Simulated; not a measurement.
# Mn2N3: a trial structure relaxed, part 3 of 4

The task: take a trial cell of Mn2N3 to zero force and stress.

DFT PBE, scalar-relativistic, plane waves, PAW. The steps go on from the part before.

### Step 4. Another rough relaxation

The end of the coarse run is made exact in the group found at a tolerance of 0.06 Å and reduced to its primitive cell.

input.yaml reads:

```yaml
crystal:
  lattice:
    - [3.7021313866, 0.0, 0.0]
    - [0.0, 3.7021313866, 0.0]
    - [0.0, 0.0, 3.7021313866]
  atoms:
    - { symbol: Mn, position: [0.5, 0.5, 0.5], spin: 3.16 }
    - { symbol: Mn, position: [0.0, 0.0, 0.0], spin: 3.16 }
    - { symbol: "N", position: [0.5, 0.0, 0.0], spin: -0.45 }
    - { symbol: "N", position: [0.0, 0.5, 0.0], spin: -0.45 }
    - { symbol: "N", position: [0.0, 0.0, 0.5], spin: -0.45 }
basis:
  ecutwfc: 420
kpoints:
  mp_grid: { grid: [6, 6, 6] }
hamiltonian:
  xc: pbe
scf:
  occupations: { method: gaussian, width: 0.1 }
  lower_state_search: "off"
output:
  forces: true
  stress: true
  eigenvalues: true
  populations: true
magnetization:
  spin_polarized: true
relax:
  adjacent_minimum: "off"
  f_tol: 0.04
  max_steps: 70
  cell: { stress_tol: 0.4 }
```

On the command line:

```sh
$ dft run input.yaml --threads 1 --pin off --max-ram 2560MiB --backend cpu --events-out ev --progress --plain --runs-dir out
```

Output:

```text
Warning: RAYON_NUM_THREADS=1 ignored (pool sized by the plan → 1); use --threads N
Engine: dft, aarch64-unknown-linux-gnu
Pseudopotentials: kind: paw
Pseudopotential: Mn, paw, valence charge 15, recommended cutoff 420 eV (normal), Mn.paw
Pseudopotential: N, paw, valence charge 5, recommended cutoff 420 eV (normal), N.paw
Functional definition: PBE
  parameter kappa = 0.804
  parameter beta = 0.06672455060314922
  exchange = pbe_x(kappa = kappa, mu = beta*pi^2/3)
  correlation = pbe_c(beta = beta)
Crystal: 5 atoms, lattice volume = 50.741 Å³
Basis set: ecut = 420 eV, 1021 PW (Γ), exchange–correlation on 50×50×50 points (8 copies of the dense FFT grid, shifted against one another)
Bands: 32, of which v1, the nominal top of the filled ones, is band 23 counted from 1 (22 counted from 0)
Symmetry: 48 space group operations
Space group: Pm-3m (ITA 221), of the structure as read, at distance tolerance 3.7e-5 Å
Magnetic group: BNS 221.92 (UNI 1594), of the structure as read, at distance tolerance 3.7e-5 Å
k-points: 20 of 216
Non-local potential: Mn, projectors of the file, l = 0: 3, l = 1: 2, l = 2: 3, l = 3: 1
Non-local potential: N, projectors of the file, l = 0: 2, l = 1: 2, l = 2: 1
PAW form: soft (Blöchl's): semilocal exchange-correlation on the pseudo side does not see the compensation charge
PAW one-centre angular grid: Mn, 590 points (default); XC on 64 Gauss nodes
PAW one-centre angular grid: N, 110 points (default); XC on 64 Gauss nodes
Initial density: superposition of atomic densities (chi_scale 0.1, normalization cell, long waves kept (reshape's long-wave potential 0.01 eV rms))
Starting moments: Σ|m| = 7.67 μB on 5 of 5 sites
Initial wavefunctions: pseudopotential atomic-orbital guess
Functional: x = pbe(κ = 0.804, μ = 0.2195149727645171), c = pbe(β = 0.06672455060314922)
SCF iter   1: F=—  HF=-8946.422903 eV  |F-HF|=—  |Δ(HF+E_count)|=         —  Δρ=1.81e-1 (↑1.26e-1 ↓1.81e-1)  dr2=4.07e1  dr2_m=2.25e0  M=2.820 μB ∫|m|=5.298 μB  β_m=0.30  ethr=3.10e-3  ⟨swp⟩=4.5  Hψ=4247  notcnv=0
preconditioner: auto → Kerker (q_TF=auto, 2.674 Å⁻¹)  [metal: Δε(μ)=0.005 eV  Ē_g=8.536 eV  σ=0.100 eV  W_gap=0.03  n_scr=18 (ndim 8)  ℏωp=28.1 eV  f_vac=0.000  D(μ)=7.63/eV (n_scr^D=122)]
spin=Collinear: Kerker preconditioning applied to the charge; magnetization (m = ρ↑ − ρ↓) channel mixes plain (no charge-response kernel on spin).
SCF iter   2: F=—  HF=-8948.041295 eV  |F-HF|=—  |Δ(HF+E_count)|=    1.62e0  Δρ=2.22e-1 (↑2.22e-1 ↓1.38e-1)  dr2=8.04e1  dr2_m=1.69e0  M=3.502 μB ∫|m|=4.823 μB  β_m=0.30  ethr=3.10e-3  ⟨swp⟩=3.4  Hψ=3086  notcnv=0  defer=54
SCF iter   3: F=—  HF=-8944.722603 eV  |F-HF|=—  |Δ(HF+E_count)|=    3.32e0  Δρ=1.03e-1 (↑1.03e-1 ↓6.33e-2)  dr2=2.62e0  dr2_m=2.54e0  M=4.478 μB ∫|m|=6.491 μB  β_m=0.30  ethr=3.10e-3  ⟨swp⟩=2.9  Hψ=2752  notcnv=0  defer=73
SCF iter   4: F=—  HF=-8944.885451 eV  |F-HF|=—  |Δ(HF+E_count)|=   1.63e-1  Δρ=6.17e-2 (↑5.08e-2 ↓6.17e-2)  dr2=1.05e0  dr2_m=1.32e0  M=4.583 μB ∫|m|=6.911 μB  β_m=0.30  ethr=3.10e-3  ⟨swp⟩=2.1  Hψ=1855  notcnv=0  defer=60
SCF iter   5: F=—  HF=-8944.945598 eV  |F-HF|=—  |Δ(HF+E_count)|=   6.01e-2  Δρ=5.22e-2 (↑5.22e-2 ↓3.91e-2)  dr2=1.33e-1  dr2_m=9.52e-1  M=4.694 μB ∫|m|=6.958 μB  β_m=0.30  ethr=2.34e-3  ⟨swp⟩=2.8  Hψ=2071  notcnv=0  defer=64
SCF iter   6: F=—  HF=-8945.058324 eV  |F-HF|=—  |Δ(HF+E_count)|=   1.13e-1  Δρ=3.90e-2 (↑3.74e-2 ↓3.90e-2)  dr2=4.72e-2  dr2_m=6.64e-1  M=4.841 μB ∫|m|=7.124 μB  β_m=0.30  ethr=2.96e-4  ⟨swp⟩=2.2  Hψ=2005  notcnv=0  defer=71
SCF iter   7: F=—  HF=-8945.154881 eV  |F-HF|=—  |Δ(HF+E_count)|=   9.66e-2  Δρ=3.50e-2 (↑2.09e-2 ↓3.50e-2)  dr2=1.52e-1  dr2_m=3.57e-1  M=4.864 μB ∫|m|=7.259 μB  β_m=0.30  ethr=1.05e-4  ⟨swp⟩=2.0  Hψ=2205  notcnv=0  defer=71
SCF iter   8: F=—  HF=-8945.196481 eV  |F-HF|=—  |Δ(HF+E_count)|=   4.16e-2  Δρ=2.49e-2 (↑2.18e-2 ↓2.49e-2)  dr2=1.31e-2  dr2_m=2.53e-1  M=4.898 μB ∫|m|=7.297 μB  β_m=0.30  ethr=1.05e-4  ⟨swp⟩=2.0  Hψ=1684  notcnv=0  defer=70
Mixer restart at iter 8: flushing history
spin-set hold released at iteration 8 (site moments contracting): the magnetisation degrees of freedom join the quasi-Newton model from the next iteration; the mixer history was flushed
SCF iter   9: F=—  HF=-8945.229694 eV  |F-HF|=—  |Δ(HF+E_count)|=   3.32e-2  Δρ=1.92e-2 (↑1.92e-2 ↓1.82e-2)  dr2=2.56e-3  dr2_m=1.62e-1  M=4.911 μB ∫|m|=7.332 μB  β_m=0.63  ethr=2.91e-5  ⟨swp⟩=1.6  Hψ=1457  notcnv=0  defer=73
SCF iter  10: F=—  HF=-8945.317548 eV  |F-HF|=—  |Δ(HF+E_count)|=   8.79e-2  Δρ=1.79e-2 (↑1.79e-2 ↓1.07e-2)  dr2=4.13e-1  dr2_m=8.73e-3  M=4.901 μB ∫|m|=7.522 μB  β_m=0.45  ethr=5.68e-6  ⟨swp⟩=2.6  Hψ=2508  notcnv=0  defer=73
SCF iter  11: F=—  HF=-8945.283832 eV  |F-HF|=—  |Δ(HF+E_count)|=   3.37e-2  Δρ=3.80e-3 (↑3.80e-3 ↓3.37e-3)  dr2=2.12e-2  dr2_m=7.93e-4  M=4.922 μB ∫|m|=7.485 μB  β_m=0.34  ethr=5.68e-6  ⟨swp⟩=2.3  Hψ=2563  notcnv=0  defer=74
SCF iter  12: F=—  HF=-8945.282092 eV  |F-HF|=—  |Δ(HF+E_count)|=   1.74e-3  Δρ=1.22e-3 (↑1.17e-3 ↓1.22e-3)  dr2=1.29e-3  dr2_m=5.37e-4  M=4.925 μB ∫|m|=7.497 μB  β_m=0.67  ethr=5.68e-6  ⟨swp⟩=2.5  Hψ=2305  notcnv=0  defer=71
SCF iter  13: F=—  HF=-8945.282314 eV  |F-HF|=—  |Δ(HF+E_count)|=   2.22e-4  Δρ=8.41e-4 (↑8.41e-4 ↓6.82e-4)  dr2=5.65e-4  dr2_m=2.11e-4  M=4.921 μB ∫|m|=7.512 μB  β_m=0.84  ethr=2.87e-6  ⟨swp⟩=1.2  Hψ=1280  notcnv=0  defer=71
SCF iter  14: F=—  HF=-8945.282451 eV  |F-HF|=—  |Δ(HF+E_count)|=   1.37e-4  Δρ=3.12e-4 (↑3.12e-4 ↓1.89e-4)  dr2=9.90e-6  dr2_m=2.81e-5  M=4.918 μB ∫|m|=7.535 μB  β_m=0.92  ethr=1.26e-6  ⟨swp⟩=2.0  Hψ=1763  notcnv=0  defer=71
SCF iter  15: F=—  HF=-8945.283373 eV  |F-HF|=—  |Δ(HF+E_count)|=   9.22e-4  Δρ=1.82e-4 (↑1.82e-4 ↓5.54e-5)  dr2=1.43e-5  dr2_m=4.36e-6  M=4.917 μB ∫|m|=7.546 μB  β_m=0.96  ethr=2.20e-8  ⟨swp⟩=2.4  Hψ=2154  notcnv=0  defer=71
SCF iter  16: F=—  HF=-8945.283374 eV  |F-HF|=—  |Δ(HF+E_count)|=   8.00e-7  Δρ=7.92e-5 (↑7.92e-5 ↓3.46e-5)  dr2=5.57e-6  dr2_m=2.49e-7  M=4.917 μB ∫|m|=7.549 μB  β_m=0.95  ethr=2.20e-8  ⟨swp⟩=2.1  Hψ=1582  notcnv=0  defer=71
SCF iter  17: F=—  HF=-8945.283374 eV  |F-HF|=—  |Δ(HF+E_count)|=   4.25e-7  Δρ=2.59e-5 (↑2.59e-5 ↓8.91e-6)  dr2=5.12e-7  dr2_m=6.30e-8  M=4.917 μB ∫|m|=7.549 μB  β_m=0.97  ethr=1.24e-8  ⟨swp⟩=1.8  Hψ=1341  notcnv=0  defer=71
SCF iter  18: F=—  HF=-8945.283374 eV  |F-HF|=—  |Δ(HF+E_count)|=   5.95e-9  Δρ=1.31e-5 (↑1.31e-5 ↓5.85e-6)  dr2=1.99e-7  dr2_m=7.01e-9  M=4.917 μB ∫|m|=7.549 μB  β_m=0.93  ethr=1.14e-9  ⟨swp⟩=1.3  Hψ=1240  notcnv=0  defer=71
SCF iter  19: F=-8945.283374 eV  HF=-8945.283374 eV  |F-HF|=3.50e-9  |Δ(HF+E_count)|=   1.46e-8  Δρ=1.59e-6 (↑1.59e-6 ↓1.47e-6)  dr2=4.37e-9  dr2_m=2.33e-10  M=4.917 μB ∫|m|=7.549 μB  ethr=2.22e-10  ⟨swp⟩=7.4  Hψ=4116  notcnv=0
SCF 1 converged in 19 iterations: F = -8945.283374 eV  dr2 = 4.37e-9
relax step   1: F+E_penalty+E_count = -8945.28337359 eV  Δ(F+E_penalty+E_count) = +0.000e0 eV  max|allowed force component| = 9.098e-30 eV/Å  Δτ_max = 0.0000 Å  P = -0.106 GPa  Ω = 50.741 Å³  (19 SCF iters, dr2 threshold 1.00e-7 eV, accepted)
Initial density: handed on by an earlier stage of this run
Starting moments: Σ|m| = 7.67 μB on 5 of 5 sites; this step starts from the density that it was given
Initial wavefunctions: pseudopotential atomic-orbital guess (no wavefunctions were taken with the density)
iter 1 solved again at ethr=4.87e-8 eV; its pass at ethr=3.10e-3 eV (dr2=2.19e-5 eV) is discarded
SCF iter   1: F=—  HF=-8945.283376 eV  |F-HF|=—  |Δ(HF+E_count)|=         —  Δρ=1.42e-6 (↑1.42e-6 ↓1.25e-6)  dr2=3.55e-9  dr2_m=1.90e-10  M=4.917 μB ∫|m|=7.549 μB  β_m=0.30  ethr=4.87e-8  ⟨swp⟩=3.0  Hψ=8000  notcnv=0
eigensolver tolerance schedule: the retry pair's looser diagonalisation over-reported the residual by 6172.04 of it (diagonalisation noise at 0.11 of the residual, at the tolerance the schedule requests for it); recorded, not acted on — ethr = c·dr2/N_el stays at c = 1.0e-1
preconditioner: auto → Kerker (q_TF=auto, 2.674 Å⁻¹)  [metal: Δε(μ)=0.021 eV  Ē_g=8.815 eV  σ=0.100 eV  W_gap=0.12  n_scr=18 (ndim 8)  ℏωp=28.1 eV  f_vac=0.000  D(μ)=3.23/eV (n_scr^D=32)]
spin=Collinear: Kerker preconditioning applied to the charge; magnetization (m = ρ↑ − ρ↓) channel mixes plain (no charge-response kernel on spin).
SCF iter   2: F=—  HF=-8945.283374 eV  |F-HF|=—  |Δ(HF+E_count)|=   2.45e-6  Δρ=1.58e-6 (↑1.58e-6 ↓9.30e-7)  dr2=2.04e-9  dr2_m=1.93e-10  M=4.917 μB ∫|m|=7.549 μB  β_m=0.25  ethr=7.11e-12  ⟨swp⟩=3.2  Hψ=4979  notcnv=0
SCF iter   3: F=-8945.283374 eV  HF=-8945.283374 eV  |F-HF|=9.46e-11  |Δ(HF+E_count)|=  5.28e-11  Δρ=7.43e-7 (↑5.91e-7 ↓7.43e-7)  dr2=4.72e-10  dr2_m=1.17e-10  M=4.917 μB ∫|m|=7.549 μB  ethr=4.54e-12  ⟨swp⟩=2.0  Hψ=3424  notcnv=0
SCF 2 converged in 3 iterations: F = -8945.283374 eV  dr2 = 4.72e-10
relax step   2: F+E_penalty+E_count = -8945.28337359 eV  Δ(F+E_penalty+E_count) = -3.132e-9 eV  max|allowed force component| = 4.612e-29 eV/Å  Δτ_max = 0.0000 Å  P = -0.106 GPa  Ω = 50.741 Å³  stress off target by 1.06e-1 GPa  SCF on the basis re-selected at this cell (its energy is not comparable with the rows above)  (3 SCF iters)
basis re-selected at this cell: Δ(F+E_penalty+E_count) = -3.132e-9 eV, ΔP = +0.000 GPa vs the last step (what re-selecting the basis moved, of the pressure what is left beyond the Pulay correction that the steps carried, after the strain that the cell walked since its last selection, with what the two solves' SCF thresholds leave and, on support functions, any second-order correction that the steps lacked; it is no measure of the basis error at this ecutwfc). This SCF's stress stands 1.06e-1 GPa from its target on what of the cell is left free (relax.cell.stress_tol is 4.00e-1 GPa) and its largest allowed force component is 4.61e-29 eV/Å (relax.f_tol is 4.00e-2 eV/Å): within both
SCF converged after 3 iterations
Magnetization: 4.9173 μB (24.9587 up, 20.0413 down)
Absolute magnetization: 7.5490 μB (∫|ρ↑−ρ↓|, with the PAW one-centre terms)
Spin contamination: 0.9729 ħ² per cell (⟨S²⟩ above its minimum at these occupations)
Per-site moments (μB) at R_I (Å): [(4.200002289698966, 1.0798434109272217), (1.5533085098263342, 0.76356459848625), (-0.3601793469263906, 0.76356459848625), (-0.3601793469263911, 0.76356459848625), (-0.360179346926391, 0.76356459848625)]
Free energy (F): -8945.283374 eV
Harris-Foulkes:  -8945.283374 eV  (|F-HF|=9.46e-11)
Internal energy: -8945.267204 eV  (E = F + TS)
E sigma→0 (E₀):  -8945.275289 eV
Entropy (-TS):   -0.016170 eV (-3.234 meV/atom)
Fermi energy:    12.240465 eV
--- Per-component energies (eV) ---
  E_band       = -523.796748
  E_kinetic    = 983.112614
  E_local      = -4647.953148  (includes V_loc(G=0)·N_el)
  E_nonlocal   = 623.510835
  E_hartree    = 1839.662656
  E_xc         = -402.854885
  E_vxc        = -513.768026  (∫ρ·V_xc dr)
  E_paw        = -2978.346837  (= ΣΔE_a)
  E_vpaw       = -648.025297  (= ΣTr[D̂ρ^β])
  E_aug_tail   = 0.000243  (compensation charges beyond the density's cutoff)
  E_ewald      = -4362.398682
  E_smearing   = -0.016170  (= −TS)
  E_closure    = 0.000000  (closes the sum)
  Σ components = -8945.283374   (vs F -8945.283374, Δ=0.00e0)
--- Forces (eV/Å), atoms counted from 1 ---
  atom   1  Mn     0.00000000    -0.00000000     0.00000000
  atom   2  Mn     0.00000000     0.00000000    -0.00000000
  atom   3  N      0.00000000    -0.00000000     0.00000000
  atom   4  N      0.00000000     0.00000000     0.00000000
  atom   5  N      0.00000000     0.00000000     0.00000000
  max |Σ_I F_I| component: 7.44e-29 eV/Å
--- Stress (GPa, compression-positive) ---
       -0.105853       0.000000       0.000000
        0.000000      -0.105853       0.000000
        0.000000       0.000000      -0.105853
  P = ⅓ Tr σ = -0.1059 GPa (-1.059 kbar)
--- Band table (eV; the first three rows and the last of 40) ---
  k-point 0 ↑: bands = ["-69.8173", "-69.3239", "-38.5455", "-38.5455", "-38.5455", "-38.0536", "-38.0536", "-38.0536", "-4.1657", "-1.1363", "-1.1363", "7.4997", "7.4997", "7.4997", "8.9031", "8.9031", "8.9031", "9.0830", "9.0830", "9.8487", "9.8487", "9.8487", "11.5668", "11.5668", "11.5668", "12.4090", "12.4090", "12.4090", "12.5882", "12.5882", "14.1986", "23.5278"]
  k-point 1 ↑: bands = ["-69.8173", "-69.3239", "-38.5463", "-38.5453", "-38.5453", "-38.0548", "-38.0536", "-38.0536", "-3.9667", "-1.1968", "-1.1011", "6.9689", "7.4423", "7.4423", "8.5828", "8.5828", "8.7814", "8.9651", "9.1802", "9.7875", "9.9465", "9.9465", "10.7406", "11.7552", "11.9484", "11.9484", "12.4987", "12.4987", "12.5807", "14.0960", "15.0919", "22.3035"]
  k-point 2 ↑: bands = ["-69.8172", "-69.3238", "-38.5479", "-38.5450", "-38.5450", "-38.0572", "-38.0534", "-38.0534", "-3.4684", "-1.4309", "-1.0286", "6.2182", "7.3983", "7.3983", "8.0104", "8.0104", "8.2769", "9.1323", "9.2019", "9.4175", "9.6217", "10.1642", "10.1642", "12.0432", "12.5087", "12.5087", "12.5550", "12.7290", "12.7290", "15.4082", "16.7157", "20.4881"]
  k-point 19 ↓: bands = ["-67.2967", "-65.1770", "-36.0906", "-36.0906", "-36.0906", "-33.9914", "-33.9914", "-33.9914", "-1.7340", "-1.7340", "-1.7340", "5.2948", "5.6967", "5.6967", "5.6967", "6.4853", "6.4853", "12.5149", "12.5149", "12.5149", "13.5812", "13.5812", "13.5812", "13.7192", "13.7192", "13.8950", "13.8950", "13.8950", "15.7243", "18.8865", "18.8865", "24.3875"]
--- Relaxed structure (1 steps of the walk, 1 accepted, 1 SCFs on fresh bases) ---
  F+E_penalty+E_count = -8945.28337359 eV   max|allowed force component| = 4.612e-29 eV/Å   (the final SCF, on the basis selected at the relaxed cell)
  cell:  # Å, volume = 50.7406 Å³
    - [3.7021313866, 0.0, 0.0]
    - [0.0, 3.7021313866, 0.0]
    - [0.0, 0.0, 3.7021313866]
  atoms:
    - { symbol: Mn, position: [0.5, 0.5, 0.5] }
    - { symbol: Mn, position: [0.0, 0.0, 0.0] }
    - { symbol: N, position: [0.5, 0.0, 0.0] }
    - { symbol: N, position: [0.0, 0.5, 0.0] }
    - { symbol: N, position: [0.0, 0.0, 0.5] }
--- Löwdin populations: 5 sites ---
  site symbol       q [e]    m [muB]
     0     Mn     13.7435     4.4539
     1     Mn     14.0460     1.7610
     2      N      5.6768    -0.4478
     3      N      5.6768    -0.4478
     4      N      5.6768    -0.4478
  spilling = 0.004003 (of n_electrons = 45.000000)
```

Wall time 13 s (1 thread of Arm Neoverse V1, shared host); peak memory 0.33 GiB.

The steps of the relaxation:

```
step  energy from step 1 (eV/cell)  largest force component (eV/Å)  pressure (GPa)  volume (Å³)
   1                        0.0000                          0.0000           -0.11        50.74
   2                        0.0000                          0.0000           -0.11        50.74
```

Step 1 is the start. Step 2 repeats the geometry before it on a plane-wave basis chosen anew for that cell, so its energy need not be comparable with the rows above.

|  | before | after | change |
| --- | --- | --- | --- |
| a (Å) | 3.702 | 3.702 | 0.0 % |
| b (Å) | 3.702 | 3.702 | 0.0 % |
| c (Å) | 3.702 | 3.702 | 0.0 % |
| volume (Å³/atom) | 10.15 | 10.15 | 0.0 % |
| shortest distance (Å) | 1.851 | 1.851 | 0.0 % |
| space group (0.01 Å) | Pm-3m | Pm-3m | same |

Forces and stress were held to the start's 48 operations: a distortion of lower symmetry was not tested.

Site by site:

| atom | moment in the atom's sphere (μB) | Löwdin electrons |
| --- | --- | --- |
| Mn1 | 4.20 | 13.74 |
| Mn2 | 1.55 | 14.05 |
| N3 | -0.36 | 5.68 |
| N4 | -0.36 | 5.68 |
| N5 | -0.36 | 5.68 |

The Löwdin counts miss 0.18 of the 45 electrons, which the atomic orbitals do not span, so they are no charges.

[end of part 3 of 4]
